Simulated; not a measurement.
# AsO (quartet): PBE, BLYP, r2SCAN, B97M-V, PBE0, B3LYP over vertical spin and charge gaps, def2-QZVPP

Aim: run AsO (quartet) with these functionals over vertical spin and charge gaps, and hold them against the top wave-function level at the same points.

Computed with an electronic-structure code, Gaussian basis. Level: def2-QZVPP, all electrons in the functionals.

To be run: PBE, BLYP, r2SCAN, B97M-V, PBE0, B3LYP, at charge 0, quartet; charge 0, doublet; charge 0, sextet; charge 1, triplet; charge 1, quintet.

10 further runs of the same task are left out: 10 set aside as unsound or not needed.

## (1) The system

The geometry is a PBE0/def2-TZVP stationary point (not a proven minimum). No spin-orbit coupling is included. The filled d shell of As may be among the frozen orbitals whatever the setting's name suggests; the logs give the count.

2 atoms, charge 0, spin multiplicity 4.

Atoms are counted from 1 here; the program's logs count them from 0.

Bond lengths: O1–As2 1.855 Å.

No dispersion term is added; B97M-V holds VV10 nonlocal correlation. B3LYP takes the VWN-RPA correlation.

The geometry shown and the zero of energy belong to the point charge 0, quartet. The yardstick, RCCSD(T), and other wave-function levels (R restricted, U unrestricted, valence and pair active spaces) come from earlier runs.

## (2) PBE, charge 0, quartet

The input, in.yaml:

```yaml
crystal:
  periodic: [false, false, false]
  atoms:
    - {symbol: O, position_ang: [0.000000, 0.000000, 0.000000]}
    - {symbol: As, position_ang: [0.000000, 0.000000, 1.855100]}
basis:
  gaussian: {orbitals: "def2-QZVPP.json"}
magnetization: {spin_polarized: true, initial_magnetization: 3}
hamiltonian: {xc: {name: PBE}}
output: {orbitals: {seedname: orbitals}}
```

Launch:

```
> dft run in.yaml --threads 1 --pin off --events-out ev --progress --plain --max-ram 2393MiB
```

Standard output, shortened:

```text
Functional definition: PBE
  name "PBE"
  cite "Perdew, Burke & Ernzerhof, Phys. Rev. Lett. 77, 3865 (1996) doi:10.1103/PhysRevLett.77.3865"
  parent pbe
[...]
665 factors; their error is unknown
[...]
mean field -62875.72334601 eV, -2310.6402142697 hartree, gradient 3.0e-5 eV, S^2 3.755560; 8 other end points of the search recorded, 0 dependent functions left out
reference -62875.72337718 eV, -2310.6402154153 hartree; 22, 19 occupied and 124, 127 virtual orbitals, 665 factors
Total energy: -62875.72337718 eV, -2310.6402154153 hartree
```

Wall time 4.3 s (1 thread of Intel Xeon 6975P-C, shared host).

From the report: ⟨S²⟩ of the determinant 3.756 (pure quartet: 3.75).

## (3) PBE, charge 0, doublet

in.yaml: that of step 2 with these lines changed.

```diff
@@ -7,3 +7,3 @@
   gaussian: {orbitals: "def2-QZVPP.json"}
-magnetization: {spin_polarized: true, initial_magnetization: 3}
+magnetization: {spin_polarized: true, initial_magnetization: 1}
 hamiltonian: {xc: {name: PBE}}
```

Same command.

Standard output, shortened:

```text
Functional definition: PBE
  name "PBE"
  cite "Perdew, Burke & Ernzerhof, Phys. Rev. Lett. 77, 3865 (1996) doi:10.1103/PhysRevLett.77.3865"
  parent pbe
[...]
665 factors; their error is unknown
[...]
mean field -62877.73510442 eV, -2310.7141450278 hartree, gradient 4.9e-5 eV, S^2 0.754496; 6 other end points of the search recorded, 0 dependent functions left out
reference -62877.73513347 eV, -2310.7141460953 hartree; 21, 20 occupied and 125, 126 virtual orbitals, 665 factors
Total energy: -62877.73513347 eV, -2310.7141460953 hartree
```

Run time: 4.7 s. Hardware: 1 thread of Intel Xeon 6975P-C, shared host.

From the report: ⟨S²⟩ of the determinant 0.754 (pure doublet: 0.75).

From charge 0, quartet: -194.1 kJ/mol.

## (4) PBE, charge 0, sextet

in.yaml: that of step 3 with these lines changed.

```diff
@@ -7,3 +7,3 @@
   gaussian: {orbitals: "def2-QZVPP.json"}
-magnetization: {spin_polarized: true, initial_magnetization: 1}
+magnetization: {spin_polarized: true, initial_magnetization: 5}
 hamiltonian: {xc: {name: PBE}}
```

Same command.

Standard output, shortened:

```text
Functional definition: PBE
  name "PBE"
  cite "Perdew, Burke & Ernzerhof, Phys. Rev. Lett. 77, 3865 (1996) doi:10.1103/PhysRevLett.77.3865"
  parent pbe
[...]
665 factors; their error is unknown
[...]
mean field -62869.71334084 eV, -2310.4193506535 hartree, gradient 6.8e-6 eV, S^2 8.754116; 8 other end points of the search recorded, 0 dependent functions left out
reference -62869.71337264 eV, -2310.4193518223 hartree; 23, 18 occupied and 123, 128 virtual orbitals, 665 factors
Total energy: -62869.71337264 eV, -2310.4193518223 hartree
```

It took 6.5 s on 1 thread of Intel Xeon 6975P-C, shared host; peak memory 0.27 GiB.

From the report: ⟨S²⟩ of the determinant 8.754 (pure sextet: 8.75).

From charge 0, quartet: +579.9 kJ/mol.

## (5) PBE, charge 1, triplet

in.yaml: that of step 4 with these lines changed.

```diff
@@ -7,3 +7,4 @@
   gaussian: {orbitals: "def2-QZVPP.json"}
-magnetization: {spin_polarized: true, initial_magnetization: 5}
+total_charge: 1
+magnetization: {spin_polarized: true, initial_magnetization: 2}
 hamiltonian: {xc: {name: PBE}}
```

Launched as before.

Standard output, shortened:

```text
Functional definition: PBE
  name "PBE"
  cite "Perdew, Burke & Ernzerhof, Phys. Rev. Lett. 77, 3865 (1996) doi:10.1103/PhysRevLett.77.3865"
  parent pbe
[...]
665 factors; their error is unknown
[...]
mean field -62866.68290142 eV, -2310.3079840591 hartree, gradient 1.3e-5 eV, S^2 2.007112; 9 other end points of the search recorded, 0 dependent functions left out
reference -62866.68293411 eV, -2310.3079852603 hartree; 21, 19 occupied and 125, 127 virtual orbitals, 665 factors
Total energy: -62866.68293411 eV, -2310.3079852603 hartree
```

Wall time 8 s (1 thread of Intel Xeon 6975P-C, shared host); peak memory 0.26 GiB.

From the report: ⟨S²⟩ of the determinant 2.007 (pure triplet: 2.00).

From charge 0, quartet: +872.3 kJ/mol.

## (6) PBE, charge 1, quintet

in.yaml: that of step 5 with these lines changed.

```diff
@@ -8,3 +8,3 @@
 total_charge: 1
-magnetization: {spin_polarized: true, initial_magnetization: 2}
+magnetization: {spin_polarized: true, initial_magnetization: 4}
 hamiltonian: {xc: {name: PBE}}
```

Launched as before.

Standard output, shortened:

```text
Functional definition: PBE
  name "PBE"
  cite "Perdew, Burke & Ernzerhof, Phys. Rev. Lett. 77, 3865 (1996) doi:10.1103/PhysRevLett.77.3865"
  parent pbe
[...]
665 factors; their error is unknown
[...]
mean field -62863.28440773 eV, -2310.1830917194 hartree, gradient 2.0e-5 eV, S^2 6.004301; 10 other end points of the search recorded, 0 dependent functions left out
reference -62863.28444326 eV, -2310.1830930251 hartree; 22, 18 occupied and 124, 128 virtual orbitals, 665 factors
Total energy: -62863.28444326 eV, -2310.1830930251 hartree
```

It took 7.5 s on 1 thread of Intel Xeon 6975P-C, shared host.

From the report: ⟨S²⟩ of the determinant 6.004 (pure quintet: 6.00).

From charge 0, quartet: +1200.2 kJ/mol.

## (7) BLYP, charge 0, quartet

The input, in.yaml:

```yaml
crystal:
  periodic: [false, false, false]
  atoms:
    - {symbol: O, position_ang: [0.000000, 0.000000, 0.000000]}
    - {symbol: As, position_ang: [0.000000, 0.000000, 1.855100]}
basis:
  gaussian: {orbitals: "def2-QZVPP.json"}
magnetization: {spin_polarized: true, initial_magnetization: 3}
hamiltonian: {xc: {name: BLYP}}
```

Launched as before.

Standard output, shortened:

```text
Functional definition: BLYP
  name "BLYP"
  cite "Becke, Phys. Rev. A 38, 3098 (1988) doi:10.1103/PhysRevA.38.3098"
  cite "Lee, Yang & Parr, Phys. Rev. B 37, 785 (1988) doi:10.1103/PhysRevB.37.785"
[...]
665 factors; their error is unknown
[...]
mean field -62888.30691288 eV, -2311.1026518228 hartree, gradient 3.5e-5 eV, S^2 3.755024; 6 other end points of the search recorded, 0 dependent functions left out
reference -62888.30715207 eV, -2311.1026606130 hartree; 22, 19 occupied and 124, 127 virtual orbitals, 665 factors
Total energy: -62888.30715207 eV, -2311.1026606130 hartree
```

It took 4.2 s on 1 thread of Intel Xeon 6975P-C, shared host.

From the report: ⟨S²⟩ of the determinant 3.755 (pure quartet: 3.75).

## (8) BLYP, charge 0, doublet

in.yaml: that of step 7 with these lines changed.

```diff
@@ -7,3 +7,3 @@
   gaussian: {orbitals: "def2-QZVPP.json"}
-magnetization: {spin_polarized: true, initial_magnetization: 3}
+magnetization: {spin_polarized: true, initial_magnetization: 1}
 hamiltonian: {xc: {name: BLYP}}
```

Launched as before.

Standard output, shortened:

```text
Functional definition: BLYP
  name "BLYP"
  cite "Becke, Phys. Rev. A 38, 3098 (1988) doi:10.1103/PhysRevA.38.3098"
  cite "Lee, Yang & Parr, Phys. Rev. B 37, 785 (1988) doi:10.1103/PhysRevB.37.785"
[...]
665 factors; their error is unknown
[...]
mean field -62890.43140753 eV, -2311.1807255612 hartree, gradient 2.7e-5 eV, S^2 0.752225; 6 other end points of the search recorded, 0 dependent functions left out
reference -62890.43164554 eV, -2311.1807343078 hartree; 21, 20 occupied and 125, 126 virtual orbitals, 665 factors
Total energy: -62890.43164554 eV, -2311.1807343078 hartree
```

Run time: 4.8 s. Hardware: 1 thread of Intel Xeon 6975P-C, shared host.

From the report: ⟨S²⟩ of the determinant 0.752 (pure doublet: 0.75).

From charge 0, quartet: -205.0 kJ/mol.

## (9) BLYP, charge 0, sextet

in.yaml: that of step 8 with these lines changed.

```diff
@@ -7,3 +7,3 @@
   gaussian: {orbitals: "def2-QZVPP.json"}
-magnetization: {spin_polarized: true, initial_magnetization: 1}
+magnetization: {spin_polarized: true, initial_magnetization: 5}
 hamiltonian: {xc: {name: BLYP}}
```

Same command.

Standard output, shortened:

```text
Functional definition: BLYP
  name "BLYP"
  cite "Becke, Phys. Rev. A 38, 3098 (1988) doi:10.1103/PhysRevA.38.3098"
  cite "Lee, Yang & Parr, Phys. Rev. B 37, 785 (1988) doi:10.1103/PhysRevB.37.785"
[...]
665 factors; their error is unknown
[...]
mean field -62882.04544771 eV, -2310.8725472221 hartree, gradient 8.9e-6 eV, S^2 8.754131; 11 other end points of the search recorded, 0 dependent functions left out
reference -62882.04567986 eV, -2310.8725557535 hartree; 23, 18 occupied and 123, 128 virtual orbitals, 665 factors
Total energy: -62882.04567986 eV, -2310.8725557535 hartree
```

It took 9.5 s on 1 thread of Intel Xeon 6975P-C, shared host; peak memory 0.26 GiB.

From the report: ⟨S²⟩ of the determinant 8.754 (pure sextet: 8.75).

From charge 0, quartet: +604.1 kJ/mol.

## (10) BLYP, charge 1, triplet

in.yaml: that of step 9 with these lines changed.

```diff
@@ -7,3 +7,4 @@
   gaussian: {orbitals: "def2-QZVPP.json"}
-magnetization: {spin_polarized: true, initial_magnetization: 5}
+total_charge: 1
+magnetization: {spin_polarized: true, initial_magnetization: 2}
 hamiltonian: {xc: {name: BLYP}}
```

The command is unchanged.

Standard output, shortened:

```text
Functional definition: BLYP
  name "BLYP"
  cite "Becke, Phys. Rev. A 38, 3098 (1988) doi:10.1103/PhysRevA.38.3098"
  cite "Lee, Yang & Parr, Phys. Rev. B 37, 785 (1988) doi:10.1103/PhysRevB.37.785"
[...]
665 factors; their error is unknown
[...]
mean field -62879.45155698 eV, -2310.7772234960 hartree, gradient 1.3e-5 eV, S^2 2.007772; 11 other end points of the search recorded, 0 dependent functions left out
reference -62879.45179326 eV, -2310.7772321791 hartree; 21, 19 occupied and 125, 127 virtual orbitals, 665 factors
Total energy: -62879.45179326 eV, -2310.7772321791 hartree
```

Run time: 8.5 s. Hardware: 1 thread of Intel Xeon 6975P-C, shared host; peak memory 0.26 GiB.

From the report: ⟨S²⟩ of the determinant 2.008 (pure triplet: 2.00).

From charge 0, quartet: +854.4 kJ/mol.

## (11) BLYP, charge 1, quintet

in.yaml: that of step 10 with these lines changed.

```diff
@@ -8,3 +8,3 @@
 total_charge: 1
-magnetization: {spin_polarized: true, initial_magnetization: 2}
+magnetization: {spin_polarized: true, initial_magnetization: 4}
 hamiltonian: {xc: {name: BLYP}}
```

Launched as before.

Standard output, shortened:

```text
Functional definition: BLYP
  name "BLYP"
  cite "Becke, Phys. Rev. A 38, 3098 (1988) doi:10.1103/PhysRevA.38.3098"
  cite "Lee, Yang & Parr, Phys. Rev. B 37, 785 (1988) doi:10.1103/PhysRevB.37.785"
[...]
665 factors; their error is unknown
[...]
mean field -62875.90221781 eV, -2310.6467876871 hartree, gradient 1.6e-5 eV, S^2 6.004077; 10 other end points of the search recorded, 0 dependent functions left out
reference -62875.90245578 eV, -2310.6467964325 hartree; 22, 18 occupied and 124, 128 virtual orbitals, 665 factors
Total energy: -62875.90245578 eV, -2310.6467964325 hartree
```

Run time: 7.5 s. Hardware: 1 thread of Intel Xeon 6975P-C, shared host; peak memory 0.25 GiB.

From the report: ⟨S²⟩ of the determinant 6.004 (pure quintet: 6.00).

From charge 0, quartet: +1196.9 kJ/mol.

## (12) r2SCAN, charge 0, quartet

The input, in.yaml:

```yaml
crystal:
  periodic: [false, false, false]
  atoms:
    - {symbol: O, position_ang: [0.000000, 0.000000, 0.000000]}
    - {symbol: As, position_ang: [0.000000, 0.000000, 1.855100]}
basis:
  gaussian: {orbitals: "def2-QZVPP.json"}
magnetization: {spin_polarized: true, initial_magnetization: 3}
hamiltonian: {xc: {name: r2SCAN}}
```

Launched as before.

Standard output, shortened:

```text
Functional definition: r2SCAN
  name "r2SCAN"
  cite "Furness, Kaplan, Ning, Perdew & Sun, J. Phys. Chem. Lett. 11, 8208 (2020) doi:10.1021/acs.jpclett.0c02405"
  cite "Furness, Kaplan, Ning, Perdew & Sun, J. Phys. Chem. Lett. 11, 9248 (2020) doi:10.1021/acs.jpclett.0c03077"
  parent r2scan
[...]
665 factors; their error is unknown
[...]
mean field -62885.70369892 eV, -2311.0069854745 hartree, gradient 3.5e-5 eV, S^2 3.764721; 2 other end points of the search recorded, 0 dependent functions left out
reference -62885.70371045 eV, -2311.0069858981 hartree; 22, 19 occupied and 124, 127 virtual orbitals, 665 factors
Total energy: -62885.70371045 eV, -2311.0069858981 hartree
```

Run time: 4.5 s. Hardware: 1 thread of Intel Xeon 6975P-C, shared host.

From the report: ⟨S²⟩ of the determinant 3.765 (pure quartet: 3.75).

## (13) r2SCAN, charge 0, doublet

in.yaml: that of step 12 with these lines changed.

```diff
@@ -7,3 +7,3 @@
   gaussian: {orbitals: "def2-QZVPP.json"}
-magnetization: {spin_polarized: true, initial_magnetization: 3}
+magnetization: {spin_polarized: true, initial_magnetization: 1}
 hamiltonian: {xc: {name: r2SCAN}}
```

Launched as before.

Standard output, shortened:

```text
Functional definition: r2SCAN
  name "r2SCAN"
  cite "Furness, Kaplan, Ning, Perdew & Sun, J. Phys. Chem. Lett. 11, 8208 (2020) doi:10.1021/acs.jpclett.0c02405"
  cite "Furness, Kaplan, Ning, Perdew & Sun, J. Phys. Chem. Lett. 11, 9248 (2020) doi:10.1021/acs.jpclett.0c03077"
  parent r2scan
[...]
665 factors; their error is unknown
[...]
mean field -62887.19797155 eV, -2311.0618989805 hartree, gradient 3.3e-6 eV, S^2 0.763809; 4 other end points of the search recorded, 0 dependent functions left out
reference -62887.19798265 eV, -2311.0618993885 hartree; 21, 20 occupied and 125, 126 virtual orbitals, 665 factors
Total energy: -62887.19798265 eV, -2311.0618993885 hartree
```

It took 12 s on 1 thread of Intel Xeon 6975P-C, shared host; peak memory 0.27 GiB.

From the report: ⟨S²⟩ of the determinant 0.764 (pure doublet: 0.75).

From charge 0, quartet: -144.2 kJ/mol.

## (14) r2SCAN, charge 0, sextet

in.yaml: that of step 13 with these lines changed.

```diff
@@ -7,3 +7,3 @@
   gaussian: {orbitals: "def2-QZVPP.json"}
-magnetization: {spin_polarized: true, initial_magnetization: 1}
+magnetization: {spin_polarized: true, initial_magnetization: 5}
 hamiltonian: {xc: {name: r2SCAN}}
```

The command is unchanged.

Standard output, shortened:

```text
Functional definition: r2SCAN
  name "r2SCAN"
  cite "Furness, Kaplan, Ning, Perdew & Sun, J. Phys. Chem. Lett. 11, 8208 (2020) doi:10.1021/acs.jpclett.0c02405"
  cite "Furness, Kaplan, Ning, Perdew & Sun, J. Phys. Chem. Lett. 11, 9248 (2020) doi:10.1021/acs.jpclett.0c03077"
  parent r2scan
[...]
665 factors; their error is unknown
[...]
mean field -62879.79938877 eV, -2310.7900060785 hartree, gradient 2.5e-6 eV, S^2 8.758527; 6 other end points of the search recorded, 0 dependent functions left out
reference -62879.79940063 eV, -2310.7900065143 hartree; 23, 18 occupied and 123, 128 virtual orbitals, 665 factors
Total energy: -62879.79940063 eV, -2310.7900065143 hartree
```

Run time: 17 s. Hardware: 1 thread of Intel Xeon 6975P-C, shared host; peak memory 0.3 GiB.

From the report: ⟨S²⟩ of the determinant 8.759 (pure sextet: 8.75).

From charge 0, quartet: +569.7 kJ/mol.

## (15) r2SCAN, charge 1, triplet

in.yaml: that of step 14 with these lines changed.

```diff
@@ -7,3 +7,4 @@
   gaussian: {orbitals: "def2-QZVPP.json"}
-magnetization: {spin_polarized: true, initial_magnetization: 5}
+total_charge: 1
+magnetization: {spin_polarized: true, initial_magnetization: 2}
 hamiltonian: {xc: {name: r2SCAN}}
```

The command is unchanged.

Standard output, shortened:

```text
Functional definition: r2SCAN
  name "r2SCAN"
  cite "Furness, Kaplan, Ning, Perdew & Sun, J. Phys. Chem. Lett. 11, 8208 (2020) doi:10.1021/acs.jpclett.0c02405"
  cite "Furness, Kaplan, Ning, Perdew & Sun, J. Phys. Chem. Lett. 11, 9248 (2020) doi:10.1021/acs.jpclett.0c03077"
  parent r2scan
[...]
665 factors; their error is unknown
[...]
mean field -62876.41340907 eV, -2310.6655736197 hartree, gradient 1.5e-5 eV, S^2 2.022559; 6 other end points of the search recorded, 0 dependent functions left out
reference -62876.41342085 eV, -2310.6655740525 hartree; 21, 19 occupied and 125, 127 virtual orbitals, 665 factors
Total energy: -62876.41342085 eV, -2310.6655740525 hartree
```

Wall time 11 s (1 thread of Intel Xeon 6975P-C, shared host); peak memory 0.27 GiB.

From the report: ⟨S²⟩ of the determinant 2.023 (pure triplet: 2.00).

From charge 0, quartet: +896.4 kJ/mol.

## (16) r2SCAN, charge 1, quintet

in.yaml: that of step 15 with these lines changed.

```diff
@@ -8,3 +8,3 @@
 total_charge: 1
-magnetization: {spin_polarized: true, initial_magnetization: 2}
+magnetization: {spin_polarized: true, initial_magnetization: 4}
 hamiltonian: {xc: {name: r2SCAN}}
```

Launched as before.

Standard output, shortened:

```text
Functional definition: r2SCAN
  name "r2SCAN"
  cite "Furness, Kaplan, Ning, Perdew & Sun, J. Phys. Chem. Lett. 11, 8208 (2020) doi:10.1021/acs.jpclett.0c02405"
  cite "Furness, Kaplan, Ning, Perdew & Sun, J. Phys. Chem. Lett. 11, 9248 (2020) doi:10.1021/acs.jpclett.0c03077"
  parent r2scan
[...]
665 factors; their error is unknown
[...]
mean field -62873.34266849 eV, -2310.5527259847 hartree, gradient 2.3e-6 eV, S^2 6.020759; 5 other end points of the search recorded, 0 dependent functions left out
reference -62873.34268148 eV, -2310.5527264619 hartree; 22, 18 occupied and 124, 128 virtual orbitals, 665 factors
Total energy: -62873.34268148 eV, -2310.5527264619 hartree
```

Wall time 15 s (1 thread of Intel Xeon 6975P-C, shared host); peak memory 0.29 GiB.

From the report: ⟨S²⟩ of the determinant 6.021 (pure quintet: 6.00).

From charge 0, quartet: +1192.7 kJ/mol.

## (17) B97M-V, charge 0, quartet

The input, in.yaml:

```yaml
crystal:
  periodic: [false, false, false]
  atoms:
    - {symbol: O, position_ang: [0.000000, 0.000000, 0.000000]}
    - {symbol: As, position_ang: [0.000000, 0.000000, 1.855100]}
basis:
  gaussian: {orbitals: "def2-QZVPP.json"}
magnetization: {spin_polarized: true, initial_magnetization: 3}
hamiltonian: {xc: {name: B97M-V}}
```

Launched as before.

Standard output, shortened:

```text
Functional definition: B97M-V
  name "B97M-V"
  cite "Mardirossian & Head-Gordon, J. Chem. Phys. 142, 074111 (2015) doi:10.1063/1.4907719"
  cite "Becke, J. Chem. Phys. 107, 8554 (1997) doi:10.1063/1.475007"
  cite "Vydrov & Van Voorhis, J. Chem. Phys. 133, 244103 (2010) doi:10.1063/1.3521275"
  # Of w^i u^j: cxij and so on, Table III.
[...]
  gx(w, u) = cx00 + cx01*u + cx02*u^2 + (cx10 + cx11*u)*w
[...]
  gos(w, u) = cos00 + cos01*u + cos03*u^3 + cos10*w + cos32*w^3*u^2
[...]
      + integral(e_c_pw_mod_opposite_spin*gos(b97_w_opposite, b97_u_opposite)) + vv10(b, c)
665 factors; their error is unknown
[...]
mean field -62874.87723515 eV, -2310.6091202693 hartree, gradient 4.2e-5 eV, S^2 3.761812; 3 other end points of the search recorded, 0 dependent functions left out
reference -62874.87727992 eV, -2310.6091219147 hartree; 22, 19 occupied and 124, 127 virtual orbitals, 665 factors
Total energy: -62874.87727992 eV, -2310.6091219147 hartree
```

Run time: 8 s. Hardware: 1 thread of Intel Xeon 6975P-C, shared host; peak memory 0.29 GiB.

From the report: ⟨S²⟩ of the determinant 3.762 (pure quartet: 3.75).

## (18) B97M-V, charge 0, doublet

in.yaml: that of step 17 with these lines changed.

```diff
@@ -7,3 +7,3 @@
   gaussian: {orbitals: "def2-QZVPP.json"}
-magnetization: {spin_polarized: true, initial_magnetization: 3}
+magnetization: {spin_polarized: true, initial_magnetization: 1}
 hamiltonian: {xc: {name: B97M-V}}
```

The command is unchanged.

Standard output, shortened:

```text
Functional definition: B97M-V
  name "B97M-V"
  cite "Mardirossian & Head-Gordon, J. Chem. Phys. 142, 074111 (2015) doi:10.1063/1.4907719"
  cite "Becke, J. Chem. Phys. 107, 8554 (1997) doi:10.1063/1.475007"
  cite "Vydrov & Van Voorhis, J. Chem. Phys. 133, 244103 (2010) doi:10.1063/1.3521275"
  # Of w^i u^j: cxij and so on, Table III.
[...]
  gx(w, u) = cx00 + cx01*u + cx02*u^2 + (cx10 + cx11*u)*w
[...]
  gos(w, u) = cos00 + cos01*u + cos03*u^3 + cos10*w + cos32*w^3*u^2
[...]
      + integral(e_c_pw_mod_opposite_spin*gos(b97_w_opposite, b97_u_opposite)) + vv10(b, c)
665 factors; their error is unknown
[...]
mean field -62876.37126421 eV, -2310.6640248245 hartree, gradient 1.2e-5 eV, S^2 0.770275; 3 other end points of the search recorded, 0 dependent functions left out
reference -62876.37130596 eV, -2310.6640263589 hartree; 21, 20 occupied and 125, 126 virtual orbitals, 665 factors
Total energy: -62876.37130596 eV, -2310.6640263589 hartree
```

Run time: 14 s. Hardware: 1 thread of Intel Xeon 6975P-C, shared host; peak memory 0.32 GiB.

From the report: ⟨S²⟩ of the determinant 0.770 (pure doublet: 0.75).

From charge 0, quartet: -144.2 kJ/mol.

[end of part 1 of 2]
